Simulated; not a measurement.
# WSe2: C on a Se site

Aim: put C on a Se site into a supercell of WSe2 (P-3m1 host), relax it, and see where its spin, its levels and any extra charge sit.

Method: DFT PBE, scalar-relativistic, plane waves, PAW.

2 further runs of the same task are left out: 2 that didn't finish.

### Step 1. The system as given

Symmetry: P-3m1, No. 164, trigonal system. The conventional cell has a = 3.318 Å, b = 3.318 Å, c = 24.069 Å, α = 90.00°, β = 90.00°, γ = 120.00°. Around W (site symmetry 3m) lie 6 Se at 2.54 Å. Se (site symmetry 3m) is surrounded by 3 W at 2.54 Å.

Structure file:

```xyz
54
Lattice="9.9536 0.0000 0.0000 -4.9768 8.6200 0.0000 0.0000 0.0000 24.0685" Properties=species:S:1:pos:R:3 pbc="T T T"
W     1.6589    0.9578    3.4066
W     0.0000    3.8311    3.4066
W    -1.6589    6.7045    3.4066
W     4.9768    0.9578    3.4066
W     3.3179    3.8311    3.4066
W     1.6589    6.7045    3.4066
W     8.2946    0.9578    3.4066
W     6.6357    3.8311    3.4066
W     4.9768    6.7045    3.4066
W     0.0000    1.9156   20.6619
W    -1.6589    4.7889   20.6619
W    -3.3179    7.6623   20.6619
W     3.3179    1.9156   20.6619
W     1.6589    4.7889   20.6619
W     0.0000    7.6623   20.6619
W     6.6357    1.9156   20.6619
W     4.9768    4.7889   20.6619
W     3.3179    7.6623   20.6619
Se    0.0000    1.9156    5.0687
Se   -1.6589    4.7889    5.0687
Se   -3.3179    7.6623    5.0687
Se    3.3179    1.9156    5.0687
Se    1.6589    4.7889    5.0687
Se    0.0000    7.6623    5.0687
Se    6.6357    1.9156    5.0687
Se    4.9768    4.7889    5.0687
Se    3.3179    7.6623    5.0687
Se    1.6589    0.9578   22.3250
Se    0.0000    3.8311   22.3250
Se   -1.6589    6.7045   22.3250
Se    4.9768    0.9578   22.3250
Se    3.3179    3.8311   22.3250
Se    1.6589    6.7045   22.3250
Se    8.2946    0.9578   22.3250
Se    6.6357    3.8311   22.3250
Se    4.9768    6.7045   22.3250
Se    0.0000    1.9156    1.7435
Se   -1.6589    4.7889    1.7435
Se   -3.3179    7.6623    1.7435
Se    3.3179    1.9156    1.7435
Se    1.6589    4.7889    1.7435
Se    0.0000    7.6623    1.7435
Se    6.6357    1.9156    1.7435
Se    4.9768    4.7889    1.7435
Se    3.3179    7.6623    1.7435
Se    1.6589    0.9578   18.9998
Se    0.0000    3.8311   18.9998
Se   -1.6589    6.7045   18.9998
Se    4.9768    0.9578   18.9998
Se    3.3179    3.8311   18.9998
Se    1.6589    6.7045   18.9998
Se    8.2946    0.9578   18.9998
Se    6.6357    3.8311   18.9998
Se    4.9768    6.7045   18.9998
```

The runs take a perfect supercell of 54 atoms; the defect goes to fractional position (0.111, 0.222, 0.211).

### Step 2. The perfect supercell

The input, input.yaml:

```yaml
crystal:
  lattice:
    - [9.95356, 0.0, 0.0]
    - [-4.97678, 8.620036, 0.0]
    - [0.0, 0.0, 24.068519]
  atoms:
    - { symbol: W, position: [0.222222, 0.111111, 0.141538] }
    - { symbol: W, position: [0.222222, 0.444444, 0.141538] }
    - { symbol: W, position: [0.222222, 0.777778, 0.141538] }
    - { symbol: W, position: [0.555556, 0.111111, 0.141538] }
    - { symbol: W, position: [0.555556, 0.444444, 0.141538] }
    - { symbol: W, position: [0.555556, 0.777778, 0.141538] }
    - { symbol: W, position: [0.888889, 0.111111, 0.141538] }
    - { symbol: W, position: [0.888889, 0.444444, 0.141538] }
    - { symbol: W, position: [0.888889, 0.777778, 0.141538] }
    - { symbol: W, position: [0.111111, 0.222222, 0.858462] }
    - { symbol: W, position: [0.111111, 0.555556, 0.858462] }
    - { symbol: W, position: [0.111111, 0.888889, 0.858462] }
    - { symbol: W, position: [0.444444, 0.222222, 0.858462] }
    - { symbol: W, position: [0.444444, 0.555556, 0.858462] }
    - { symbol: W, position: [0.444444, 0.888889, 0.858462] }
    - { symbol: W, position: [0.777778, 0.222222, 0.858462] }
    - { symbol: W, position: [0.777778, 0.555556, 0.858462] }
    - { symbol: W, position: [0.777778, 0.888889, 0.858462] }
    - { symbol: Se, position: [0.111111, 0.222222, 0.210594] }
    - { symbol: Se, position: [0.111111, 0.555556, 0.210594] }
    - { symbol: Se, position: [0.111111, 0.888889, 0.210594] }
    - { symbol: Se, position: [0.444444, 0.222222, 0.210594] }
    - { symbol: Se, position: [0.444444, 0.555556, 0.210594] }
    - { symbol: Se, position: [0.444444, 0.888889, 0.210594] }
    - { symbol: Se, position: [0.777778, 0.222222, 0.210594] }
    - { symbol: Se, position: [0.777778, 0.555556, 0.210594] }
    - { symbol: Se, position: [0.777778, 0.888889, 0.210594] }
    - { symbol: Se, position: [0.222222, 0.111111, 0.927562] }
    - { symbol: Se, position: [0.222222, 0.444444, 0.927562] }
    - { symbol: Se, position: [0.222222, 0.777778, 0.927562] }
    - { symbol: Se, position: [0.555556, 0.111111, 0.927562] }
    - { symbol: Se, position: [0.555556, 0.444444, 0.927562] }
    - { symbol: Se, position: [0.555556, 0.777778, 0.927562] }
    - { symbol: Se, position: [0.888889, 0.111111, 0.927562] }
    - { symbol: Se, position: [0.888889, 0.444444, 0.927562] }
    - { symbol: Se, position: [0.888889, 0.777778, 0.927562] }
    - { symbol: Se, position: [0.111111, 0.222222, 0.072438] }
    - { symbol: Se, position: [0.111111, 0.555556, 0.072438] }
    - { symbol: Se, position: [0.111111, 0.888889, 0.072438] }
    - { symbol: Se, position: [0.444444, 0.222222, 0.072438] }
    - { symbol: Se, position: [0.444444, 0.555556, 0.072438] }
    - { symbol: Se, position: [0.444444, 0.888889, 0.072438] }
    - { symbol: Se, position: [0.777778, 0.222222, 0.072438] }
    - { symbol: Se, position: [0.777778, 0.555556, 0.072438] }
    - { symbol: Se, position: [0.777778, 0.888889, 0.072438] }
    - { symbol: Se, position: [0.222222, 0.111111, 0.789406] }
    - { symbol: Se, position: [0.222222, 0.444444, 0.789406] }
    - { symbol: Se, position: [0.222222, 0.777778, 0.789406] }
    - { symbol: Se, position: [0.555556, 0.111111, 0.789406] }
    - { symbol: Se, position: [0.555556, 0.444444, 0.789406] }
    - { symbol: Se, position: [0.555556, 0.777778, 0.789406] }
    - { symbol: Se, position: [0.888889, 0.111111, 0.789406] }
    - { symbol: Se, position: [0.888889, 0.444444, 0.789406] }
    - { symbol: Se, position: [0.888889, 0.777778, 0.789406] }
basis:
  ecutwfc: 420
  fft_grid_basis: typed
kpoints:
  mp_grid: { grid: [3, 3, 1] }
hamiltonian:
  xc: pbe
  pseudopotentials: { kind: paw }
scf:
  occupations: { method: gaussian, width: 0.05 }
output:
  forces: true
  stress: false
  eigenvalues: true
  bader: false
  write_density: true
  volumetric_format: npy
```

Launch:

```bash
> dft run input.yaml --threads 8 --pin off --max-ram 16384MiB --backend cpu --events-out ev --progress --plain --runs-dir out
```

Output, cut to the lines that bear on the results:

```text
Warning: the atoms were moved onto the symmetric positions of the space group found under crystal.symmetry.tolerance 1.0e-5 (fractional; no operation is sought that the atoms, as they stand in a round, miss by more than twice it, and no atom is moved by as much as it), and the run uses [...]
Warning: RAYON_NUM_THREADS=8 ignored (pool sized by the plan → 8); use --threads N
[...]
Pseudopotentials: kind: paw
Pseudopotential: W, paw, valence charge 14, recommended cutoff 420 eV (normal), W.paw
Pseudopotential: Se, paw, valence charge 16, recommended cutoff 420 eV (normal), Se.paw
Functional definition: PBE
[...]
Crystal: 54 atoms, lattice volume = 2065.080 Å³
Basis set: ecut = 420 eV, 40437 PW (Γ), exchange–correlation on 144×144×324 points (8 copies of the dense FFT grid, shifted against one another)
[...]
k-points: 3 of 9
[...]
SCF iter   1: F=—  HF=-383843.645573 eV  |F-HF|=—  |Δ(HF+E_count)|=         —  Δρ=3.46e-3  dr2=4.60e-1  ethr=1.77e-3  ⟨swp⟩=7.3  Hψ=5778  notcnv=0  defer=13
[...]
SCF iter   9: F=-383843.715898 eV  HF=-383843.715898 eV  |F-HF|=2.72e-8  |Δ(HF+E_count)|=   2.48e-7  Δρ=6.79e-7  dr2=1.51e-8  ethr=1.21e-11  ⟨swp⟩=11.7  Hψ=6647  notcnv=0
[...]
SCF converged after 9 iterations
Free energy (F): -383843.715898 eV
[...]
E sigma→0 (E₀):  -383843.715898 eV
Fermi energy:    5.079666 eV
[...]
--- Forces (eV/Å), atoms counted from 1 ---
  atom   1  W     -0.00000000     0.00000000     0.00540448
  atom   2  W      0.00000000     0.00000000     0.00540448
  atom   3  W     -0.00000000     0.00000000     0.00540448
  atom   4  W     -0.00000000     0.00000000     0.00540448
  atom   5  W      0.00000000     0.00000000     0.00540448
  atom   6  W     -0.00000000     0.00000000     0.00540448
  atom   7  W      0.00000000     0.00000000     0.00540448
  atom   8  W     -0.00000000     0.00000000     0.00540448
[...]
--- Band table (eV) ---
[...]
```

Wall time 39 s (8 threads of Arm Neoverse V2, shared host); peak memory 12 GiB.

(Continued in part 2 of 3.)
